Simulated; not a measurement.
# C: a line through a two-coordinate scan, part 2 of 2

How does the energy of C (P6_3/mmc, No. 194; 4 atoms in the cell) vary with volume per atom, at c/a of the conventional cell = 1.823?

DFT PBE, scalar-relativistic, plane waves, PAW. Earlier steps stand in the parts before.

**6. Point (5.538 Å³, 1.823)**

A COD entry behind a cell of this session may itself be a prediction, so a difference from it is no test against experiment.

Input file input.yaml:

```yaml
crystal:
  lattice:
    - [2.4119769622, 0.0, 0.0]
    - [-1.2059884811, 2.0888333227, 0.0]
    - [0.0, 0.0, 4.3967928045]
  atoms:
    - { symbol: C, position: [0.3333333333, 0.6666666667, 0.0627314063] }
    - { symbol: C, position: [0.6666666667, 0.3333333333, 0.5627314063] }
    - { symbol: C, position: [0.3333333333, 0.6666666667, 0.4372685937] }
    - { symbol: C, position: [0.6666666667, 0.3333333333, 0.9372685937] }
basis:
  ecutwfc: 520.0
kpoints:
  mp_grid: { grid: [12, 12, 6] }
hamiltonian:
  xc: pbe
  pseudopotentials: { kind: paw, paw: { folder: soft_1 } }
scf:
  occupations: { method: gaussian, width: 0.05 }
output:
  forces: true
  stress: true
  eigenvalues: true
relax:
  adjacent_minimum: "off"
  f_tol: 0.01
  max_steps: 30
```

Run with:

```sh
$ dft run input.yaml --threads 1 --pin off --max-ram 2048MiB --backend cpu --events-out ev --progress --plain --runs-dir out
```

Output (excerpt; [...] marks lines left out):

```text
[...]
relax step   4: F+E_penalty+E_count = -1002.61766308 eV  Δ(F+E_penalty+E_count) = -1.137e-13 eV  max|allowed force component| = 9.702e-4 eV/Å  Δτ_max = 0.0000 Å  (6 SCF iters, accepted)
SCF converged after 6 iterations
Free energy (F): -1002.617663 eV
[...]
E sigma→0 (E₀):  -1002.617663 eV
Fermi energy:    15.405115 eV
[...]
--- Forces (eV/Å), atoms counted from 1 ---
  atom   1  C     -0.00000000    -0.00000000    -0.00097021
  atom   2  C     -0.00000000     0.00000000    -0.00097021
  atom   3  C      0.00000000    -0.00000000     0.00097021
  atom   4  C     -0.00000000     0.00000000     0.00097021
[...]
--- Stress (GPa, compression-positive) ---
       56.973730      -0.000000      -0.000000
       -0.000000      56.973730      -0.000000
       -0.000000      -0.000000     -57.038604
  P = ⅓ Tr σ = 18.9696 GPa (189.696 kbar)
--- Band table (eV; the first three rows and the last of 76) ---
  k-point 0: bands = ["-8.1068", "-3.6385", "0.2115", "11.7940", "11.7940", "13.3661", "14.0349", "14.0349", "16.7747", "20.2140", "20.2140", "23.7818"]
[...]
--- Relaxed structure (4 steps of the walk, 4 accepted, 0 SCFs on fresh bases) ---
  F+E_penalty+E_count = -1002.61766308 eV   max|allowed force component| = 9.702e-4 eV/Å
  atoms:
    - { symbol: C, position: [0.3333333333333333, 0.6666666666666666, 0.062123578114576965] }
    - { symbol: C, position: [0.6666666666666666, 0.3333333333333333, 0.562123578114577] }
    - { symbol: C, position: [0.3333333333333333, 0.6666666666666666, 0.4378764218854231] }
    - { symbol: C, position: [0.6666666666666666, 0.3333333333333333, 0.9378764218854231] }
```

It took 3 s on 1 thread of Intel Xeon 6975P-C (Granite Rapids), shared host; peak memory 0.34 GiB.

On the map this point reads 130 meV/atom.

**7. Grid point (5.709 Å³, 1.823)**

Changes to input.yaml since step 6:

```diff
@@ -2,5 +2,5 @@
   lattice:
-    - [2.4119769622, 0.0, 0.0]
-    - [-1.2059884811, 2.0888333227, 0.0]
-    - [0.0, 0.0, 4.3967928045]
+    - [2.4366120368, 0.0, 0.0]
+    - [-1.2183060184, 2.110167923, 0.0]
+    - [0.0, 0.0, 4.4417000818]
   atoms:
```

Run with:

```sh
$ dft run input.yaml --threads 1 --pin off --max-ram 2048MiB --backend cpu --events-out ev --progress --plain --runs-dir out
```

Output (excerpt; [...] marks lines left out):

```text
Warning: output.stress: scf.convergence.dr2_threshold = 1e-7 eV (the SCF's general default) is looser than the 4e-10 eV advised for a printed stress (1e-10 eV for each atom of the cell: 4). What an SCF threshold leaves in a stress goes as its square root, and in the free energy as the [...]
Warning: RAYON_NUM_THREADS=1 ignored (pool sized by the plan → 1); use --threads N
[...]
[... 3 set-up lines as earlier in the session ...]
[...]
Crystal: 4 atoms, lattice volume = 22.838 Å³
Basis set: ecut = 520 eV, 635 PW (Γ), exchange–correlation on 40×40×72 points (8 copies of the dense FFT grid, shifted against one another)
Bands: 12, of which v1, the nominal top of the filled ones, is band 8 counted from 1 (7 counted from 0)
[... 2 set-up lines as earlier in the session ...]
k-points: 76 of 864
[...]
--- Forces (eV/Å), atoms counted from 1 ---
  atom   1  C     -0.00000000    -0.00000000    -0.00446988
  atom   2  C     -0.00000000     0.00000000    -0.00446988
  atom   3  C      0.00000000    -0.00000000     0.00446988
  atom   4  C      0.00000000     0.00000000     0.00446988
[...]
--- Stress (GPa, compression-positive) ---
       40.284025      -0.000000       0.000000
       -0.000000      40.284025       0.000000
        0.000000       0.000000     -64.491175
  P = ⅓ Tr σ = 5.3590 GPa (53.590 kbar)
--- Band table (eV; the first three rows and the last of 76) ---
  k-point 0: bands = ["-8.2576", "-3.9531", "0.0523", "11.2577", "11.2577", "12.9597", "13.3947", "13.3947", "16.0718", "19.5957", "19.5957", "23.0058"]
[...]
--- Relaxed structure (4 steps of the walk, 4 accepted, 0 SCFs on fresh bases) ---
  F+E_penalty+E_count = -1002.66906774 eV   max|allowed force component| = 4.470e-3 eV/Å
  atoms:
    - { symbol: C, position: [0.3333333333333333, 0.6666666666666666, 0.06132786199476898] }
    - { symbol: C, position: [0.6666666666666666, 0.3333333333333333, 0.561327861994769] }
    - { symbol: C, position: [0.3333333333333333, 0.6666666666666666, 0.4386721380052311] }
    - { symbol: C, position: [0.6666666666666666, 0.3333333333333333, 0.9386721380052313] }
```

Wall time 3.2 s (1 thread of Intel Xeon 6975P-C (Granite Rapids), shared host); peak memory 0.34 GiB.

The steps of the relaxation:

```
step  energy from step 1 (eV/cell)  largest force component (eV/Å)
   1                        0.0000                          0.3387
   2                       -0.0027                          0.2005
   3                       -0.0042                          0.0045
   4                       -0.0042                          0.0045
```

Step 1 is the start.

Energy on the map's scale: 117 meV/atom.

**8. Grid point (5.881 Å³, 1.823)**

Changes to input.yaml since step 7:

```diff
@@ -2,5 +2,5 @@
   lattice:
-    - [2.4366120368, 0.0, 0.0]
-    - [-1.2183060184, 2.110167923, 0.0]
-    - [0.0, 0.0, 4.4417000818]
+    - [2.4607787324, 0.0, 0.0]
+    - [-1.2303893662, 2.1310968954, 0.0]
+    - [0.0, 0.0, 4.4857535514]
   atoms:
```

Run with:

```sh
$ dft run input.yaml --threads 1 --pin off --max-ram 2048MiB --backend cpu --events-out ev --progress --plain --runs-dir out
```

Output (excerpt; [...] marks lines left out):

```text
[...]
relax step   4: F+E_penalty+E_count = -1002.66623225 eV  Δ(F+E_penalty+E_count) = +3.411e-13 eV  max|allowed force component| = 9.644e-3 eV/Å  Δτ_max = 0.0000 Å  (6 SCF iters, accepted)
SCF converged after 6 iterations
Free energy (F): -1002.666232 eV
[...]
E sigma→0 (E₀):  -1002.666232 eV
Fermi energy:    14.093565 eV
[...]
--- Forces (eV/Å), atoms counted from 1 ---
  atom   1  C      0.00000000    -0.00000000    -0.00964404
  atom   2  C      0.00000000     0.00000000    -0.00964404
  atom   3  C      0.00000000    -0.00000000     0.00964404
  atom   4  C     -0.00000000     0.00000000     0.00964404
[...]
--- Stress (GPa, compression-positive) ---
       25.481799      -0.000000      -0.000000
       -0.000000      25.481799       0.000000
       -0.000000       0.000000     -70.310389
  P = ⅓ Tr σ = -6.4489 GPa (-64.489 kbar)
--- Band table (eV; the first three rows and the last of 76) ---
  k-point 0: bands = ["-8.4005", "-4.2524", "-0.0959", "10.7475", "10.7475", "12.5789", "12.7862", "12.7862", "15.4003", "19.0088", "19.0088", "22.2684"]
[...]
--- Relaxed structure (4 steps of the walk, 4 accepted, 0 SCFs on fresh bases) ---
  F+E_penalty+E_count = -1002.66623225 eV   max|allowed force component| = 9.644e-3 eV/Å
  atoms:
    - { symbol: C, position: [0.3333333333333333, 0.6666666666666666, 0.06051649542874691] }
    - { symbol: C, position: [0.6666666666666666, 0.3333333333333333, 0.5605164954287468] }
    - { symbol: C, position: [0.3333333333333333, 0.6666666666666666, 0.4394835045712532] }
    - { symbol: C, position: [0.6666666666666666, 0.3333333333333333, 0.9394835045712532] }
```

Run time: 3.3 s. Hardware: 1 thread of Intel Xeon 6975P-C (Granite Rapids), shared host; peak memory 0.34 GiB.

On the map this point reads 118 meV/atom.

**9. Point (6.052 Å³, 1.823)**

Changes to input.yaml since step 8:

```diff
@@ -2,5 +2,5 @@
   lattice:
-    - [2.4607787324, 0.0, 0.0]
-    - [-1.2303893662, 2.1310968954, 0.0]
-    - [0.0, 0.0, 4.4857535514]
+    - [2.4844016634, 0.0, 0.0]
+    - [-1.2422008317, 2.1515549537, 0.0]
+    - [0.0, 0.0, 4.5288157922]
   atoms:
```

Run with:

```sh
$ dft run input.yaml --threads 1 --pin off --max-ram 2048MiB --backend cpu --events-out ev --progress --plain --runs-dir out
```

Output (excerpt; [...] marks lines left out):

```text
[...]
relax step   6: F+E_penalty+E_count = -1002.61660592 eV  Δ(F+E_penalty+E_count) = -5.251e-6 eV  max|allowed force component| = 1.092e-5 eV/Å  Δτ_max = 0.0002 Å  (6 SCF iters, accepted)
SCF converged after 6 iterations
Free energy (F): -1002.616606 eV
[...]
E sigma→0 (E₀):  -1002.616606 eV
Fermi energy:    13.492866 eV
[...]
--- Forces (eV/Å), atoms counted from 1 ---
  atom   1  C     -0.00000000    -0.00000000     0.00001092
  atom   2  C      0.00000000     0.00000000     0.00001092
  atom   3  C     -0.00000000    -0.00000000    -0.00001092
  atom   4  C     -0.00000000     0.00000000    -0.00001092
[...]
--- Stress (GPa, compression-positive) ---
       12.385614      -0.000000       0.000000
        0.000000      12.385614       0.000000
        0.000000       0.000000     -74.547877
  P = ⅓ Tr σ = -16.5922 GPa (-165.922 kbar)
--- Band table (eV; the first three rows and the last of 76) ---
  k-point 0: bands = ["-8.5365", "-4.5394", "-0.2296", "10.2601", "10.2601", "12.2029", "12.2029", "12.2348", "14.7510", "18.4565", "18.4565", "21.5686"]
[...]
--- Relaxed structure (6 steps of the walk, 6 accepted, 0 SCFs on fresh bases) ---
  F+E_penalty+E_count = -1002.61660592 eV   max|allowed force component| = 1.092e-5 eV/Å
  atoms:
    - { symbol: C, position: [0.3333333333333333, 0.6666666666666666, 0.0596127073606835] }
    - { symbol: C, position: [0.6666666666666666, 0.3333333333333333, 0.5596127073606834] }
    - { symbol: C, position: [0.3333333333333333, 0.6666666666666666, 0.4403872926393164] }
    - { symbol: C, position: [0.6666666666666666, 0.3333333333333333, 0.9403872926393166] }
```

Wall time 5 s (1 thread of Intel Xeon 6975P-C (Granite Rapids), shared host); peak memory 0.34 GiB.

That is 130 meV/atom from the zero.

**10. Point (6.223 Å³, 1.823)**

Changes to input.yaml since step 9:

```diff
@@ -2,5 +2,5 @@
   lattice:
-    - [2.4844016634, 0.0, 0.0]
-    - [-1.2422008317, 2.1515549537, 0.0]
-    - [0.0, 0.0, 4.5288157922]
+    - [2.5075837024, 0.0, 0.0]
+    - [-1.2537918512, 2.1716311884, 0.0]
+    - [0.0, 0.0, 4.5710743312]
   atoms:
```

Run with:

```sh
$ dft run input.yaml --threads 1 --pin off --max-ram 2048MiB --backend cpu --events-out ev --progress --plain --runs-dir out
```

Output (excerpt; [...] marks lines left out):

```text
Warning: output.stress: scf.convergence.dr2_threshold = 1e-7 eV (the SCF's general default) is looser than the 4e-10 eV advised for a printed stress (1e-10 eV for each atom of the cell: 4). What an SCF threshold leaves in a stress goes as its square root, and in the free energy as the [...]
Warning: RAYON_NUM_THREADS=1 ignored (pool sized by the plan → 1); use --threads N
[...]
[... 3 set-up lines as earlier in the session ...]
[...]
Crystal: 4 atoms, lattice volume = 24.892 Å³
Basis set: ecut = 520 eV, 677 PW (Γ), exchange–correlation on 40×40×72 points (8 copies of the dense FFT grid, shifted against one another)
Bands: 12, of which v1, the nominal top of the filled ones, is band 8 counted from 1 (7 counted from 0)
[... 1 set-up line as earlier in the session ...]
Space group: P63/mmc (ITA 194), of the structure as read, at distance tolerance 2.9e-5 Å
k-points: 76 of 864
[...]
--- Forces (eV/Å), atoms counted from 1 ---
  atom   1  C      0.00000000    -0.00000000     0.00001971
  atom   2  C      0.00000000     0.00000000     0.00001971
  atom   3  C      0.00000000    -0.00000000    -0.00001971
  atom   4  C     -0.00000000     0.00000000    -0.00001971
[...]
--- Stress (GPa, compression-positive) ---
        0.719986       0.000000       0.000000
        0.000000       0.719986       0.000000
        0.000000       0.000000     -77.655106
  P = ⅓ Tr σ = -25.4050 GPa (-254.050 kbar)
--- Band table (eV; the first three rows and the last of 76) ---
  k-point 0: bands = ["-8.6656", "-4.8123", "-0.3557", "9.7967", "9.7967", "11.6498", "11.6498", "11.9073", "14.1341", "17.9296", "17.9296", "20.9030"]
[...]
--- Relaxed structure (5 steps of the walk, 5 accepted, 0 SCFs on fresh bases) ---
  F+E_penalty+E_count = -1002.52650643 eV   max|allowed force component| = 1.971e-5 eV/Å
  atoms:
    - { symbol: C, position: [0.3333333333333333, 0.6666666666666666, 0.05872892950676849] }
    - { symbol: C, position: [0.6666666666666666, 0.3333333333333333, 0.5587289295067684] }
    - { symbol: C, position: [0.3333333333333333, 0.6666666666666666, 0.44127107049323144] }
    - { symbol: C, position: [0.6666666666666666, 0.3333333333333333, 0.9412710704932317] }
```

It took 4.3 s on 1 thread of Intel Xeon 6975P-C (Granite Rapids), shared host; peak memory 0.35 GiB.

The steps of the relaxation:

| step | energy from step 1 (eV/cell) | largest force component (eV/Å) |
| --- | --- | --- |
| 1 | 0.0000 | 0.7967 |
| 2 | -0.0183 | 0.4671 |
| 3 | -0.0285 | 0.0255 |
| 4 | -0.0285 | 0.0115 |
| 5 | -0.0285 | 0.0000 |

Step 1 is the start.

Energy on the map's scale: 153 meV/atom.

**11. Changed: ecutwfc 36.7 Ry, dr2_threshold 1.0e-11**

Input file input.yaml:

```yaml
crystal:
  lattice:
    - [2.5075837024, 0.0, 0.0]
    - [-1.2537918512, 2.1716311884, 0.0]
    - [0.0, 0.0, 4.5710743312]
  atoms:
    - { symbol: C, position: [0.3333333333, 0.6666666667, 0.0587289295] }
    - { symbol: C, position: [0.6666666667, 0.3333333333, 0.5587289295] }
    - { symbol: C, position: [0.3333333333, 0.6666666667, 0.4412710705] }
    - { symbol: C, position: [0.6666666667, 0.3333333333, 0.9412710705] }
basis:
  ecutwfc: "36.7 Ry"
kpoints:
  mp_grid: { grid: [12, 12, 6] }
hamiltonian:
  xc: pbe
  pseudopotentials: { kind: paw, paw: { folder: soft_1 } }
scf:
  occupations: { method: gaussian, width: 0.05 }
  convergence: { dr2_threshold: 1.0e-11 }
output:
  forces: true
  eigenvalues: true
  stress: true
```

Run with:

```sh
$ dft run input.yaml --threads 1 --pin off --max-ram 2048MiB --backend cpu --events-out ev --progress --plain --runs-dir out
```

Output (excerpt; [...] marks lines left out):

```text
Warning: RAYON_NUM_THREADS=1 ignored (pool sized by the plan → 1); use --threads N
[...]
[... 3 set-up lines as earlier in the session ...]
[...]
Crystal: 4 atoms, lattice volume = 24.892 Å³
Basis set: ecut = 499.3289376138798 eV, 659 PW (Γ), exchange–correlation on 40×40×72 points (8 copies of the dense FFT grid, shifted against one another)
Bands: 12, of which v1, the nominal top of the filled ones, is band 8 counted from 1 (7 counted from 0)
[... 2 set-up lines as earlier in the session ...]
k-points: 76 of 864
[...]
SCF iter   1: F=—  HF=-1003.447645 eV  |F-HF|=—  |Δ(HF+E_count)|=         —  Δρ=1.22e-1  dr2=2.66e0  ethr=3.10e-3  ⟨swp⟩=4.9  Hψ=4775  notcnv=0
[...]
SCF iter   8: F=-1002.526429 eV  HF=-1002.526429 eV  |F-HF|=0.00e0  |Δ(HF+E_count)|=  1.56e-11  Δρ=1.45e-8  dr2=1.75e-14  ethr=1.00e-12  ⟨swp⟩=5.8  Hψ=3713  notcnv=0
[...]
SCF converged after 8 iterations
Free energy (F): -1002.526429 eV
[...]
E sigma→0 (E₀):  -1002.526429 eV
Fermi energy:    13.020733 eV
[...]
--- Forces (eV/Å), atoms counted from 1 ---
  atom   1  C      0.00000000    -0.00000000     0.00002342
  atom   2  C      0.00000000     0.00000000     0.00002342
  atom   3  C     -0.00000000    -0.00000000    -0.00002342
  atom   4  C      0.00000000     0.00000000    -0.00002342
[...]
--- Stress (GPa, compression-positive) ---
        0.721359       0.000000       0.000000
        0.000000       0.721359       0.000000
        0.000000       0.000000     -77.653236
  P = ⅓ Tr σ = -25.4035 GPa (-254.035 kbar)
--- Band table (eV; the first three rows and the last of 76) ---
  k-point 0: bands = ["-8.6656", "-4.8123", "-0.3557", "9.7967", "9.7967", "11.6498", "11.6498", "11.9073", "14.1341", "17.9296", "17.9296", "20.9030"]
[...]
```

It took 0.91 s on 1 thread of Intel Xeon 6975P-C (Granite Rapids), shared host; peak memory 0.33 GiB.

```tsv
run	ending	energy change	pressure (GPa)	gap (eV)	force (eV/Å)	cycles	time
step 10	converged	0	-25.4	2.23	0.00	-	4.3 s
variant	converged	0.0 meV/atom	-25.4	2.23	0.00	8	0.91 s
```

Changing the cutoff and convergence setting hardly moves the energy: 0.0 meV/atom.

**12. Point (6.395 Å³, 1.823)**

Changes to input.yaml since step 10:

```diff
@@ -2,5 +2,5 @@
   lattice:
-    - [2.5075837024, 0.0, 0.0]
-    - [-1.2537918512, 2.1716311884, 0.0]
-    - [0.0, 0.0, 4.5710743312]
+    - [2.5304767683, 0.0, 0.0]
+    - [-1.2652383841, 2.191457165, 0.0]
+    - [0.0, 0.0, 4.6128061009]
   atoms:
```

Run with:

```sh
$ dft run input.yaml --threads 1 --pin off --max-ram 2048MiB --backend cpu --events-out ev --progress --plain --runs-dir out
```

Output (excerpt; [...] marks lines left out):

```text
[...]
relax step   5: F+E_penalty+E_count = -1002.40055507 eV  Δ(F+E_penalty+E_count) = -5.285e-5 eV  max|allowed force component| = 6.921e-5 eV/Å  Δτ_max = 0.0008 Å  (7 SCF iters, accepted)
SCF converged after 7 iterations
Free energy (F): -1002.400555 eV
[...]
E sigma→0 (E₀):  -1002.400555 eV
Fermi energy:    12.569425 eV
[...]
--- Forces (eV/Å), atoms counted from 1 ---
  atom   1  C      0.00000000    -0.00000000     0.00006921
  atom   2  C     -0.00000000     0.00000000     0.00006921
  atom   3  C      0.00000000    -0.00000000    -0.00006921
  atom   4  C     -0.00000000     0.00000000    -0.00006921
[...]
--- Stress (GPa, compression-positive) ---
       -9.743031      -0.000000       0.000000
        0.000000      -9.743031       0.000000
        0.000000       0.000000     -79.724758
  P = ⅓ Tr σ = -33.0703 GPa (-330.703 kbar)
--- Band table (eV; the first three rows and the last of 76) ---
  k-point 0: bands = ["-8.7896", "-5.0749", "-0.4734", "9.3513", "9.3513", "11.1185", "11.1185", "11.5997", "13.5391", "17.4251", "17.4251", "20.2019"]
[...]
--- Relaxed structure (5 steps of the walk, 5 accepted, 0 SCFs on fresh bases) ---
  F+E_penalty+E_count = -1002.40055507 eV   max|allowed force component| = 6.921e-5 eV/Å
  atoms:
    - { symbol: C, position: [0.3333333333333334, 0.6666666666666667, 0.05781508621538781] }
    - { symbol: C, position: [0.6666666666666667, 0.33333333333333337, 0.5578150862153877] }
    - { symbol: C, position: [0.3333333333333334, 0.6666666666666667, 0.4421849137846122] }
    - { symbol: C, position: [0.6666666666666667, 0.33333333333333337, 0.9421849137846123] }
```

Run time: 4.3 s. Hardware: 1 thread of Intel Xeon 6975P-C (Granite Rapids), shared host; peak memory 0.34 GiB.

That is 184 meV/atom from the zero.

**13. Results**

This closing draws on all 2 parts.

```
volume per atom (Å³)  step  energy (meV/atom)  slope (meV/atom per Å³)  pressure (GPa)  band gap on the k-mesh (eV)
               5.024     3                273                     −460              74                         2.35
               5.196     4                205                     −329              53                         2.65
               5.367     5                159                     −216              35                         2.80
               5.538     6                130                     −118              19                         2.74
               5.709     7                117                      −33               5                         2.68
               5.881     8                118                       40              −6                         2.61
               6.052     9                130                      104             −17                         2.52
               6.223    10                153                      159             −25                         2.23
               6.395    12                184                      206             −33                         1.94
```

Energies count from the relaxed crystal. Slopes come from the forces (and the stress, where the cell changes), not from differences of energies.

```tsv
run	outcome
step 11, run with ecutwfc 36.7 Ry, dr2_threshold 1.0e-11 (against step 10)	0.0 meV/atom
```

What this shows: The lowest point of the line is at 5.709 Å³, 117 meV/atom from the zero. A fit to energies and slopes at the lowest point and its two neighbours puts the minimum at 5.7850 Å³, with a curvature of about 430 meV/atom per (Å³)². V·d²E/dV² there is about 400 GPa, a bulk modulus under this line's constraint. The highest point computed, at 5.024 Å³, lies 155 meV/atom above the lowest. This is one cut through a surface in two coordinates; the map's lowest point lies off it. 

These are semilocal Kohn-Sham gaps, which aren't the measured quantity. Such gaps usually fall short of the measured ones.
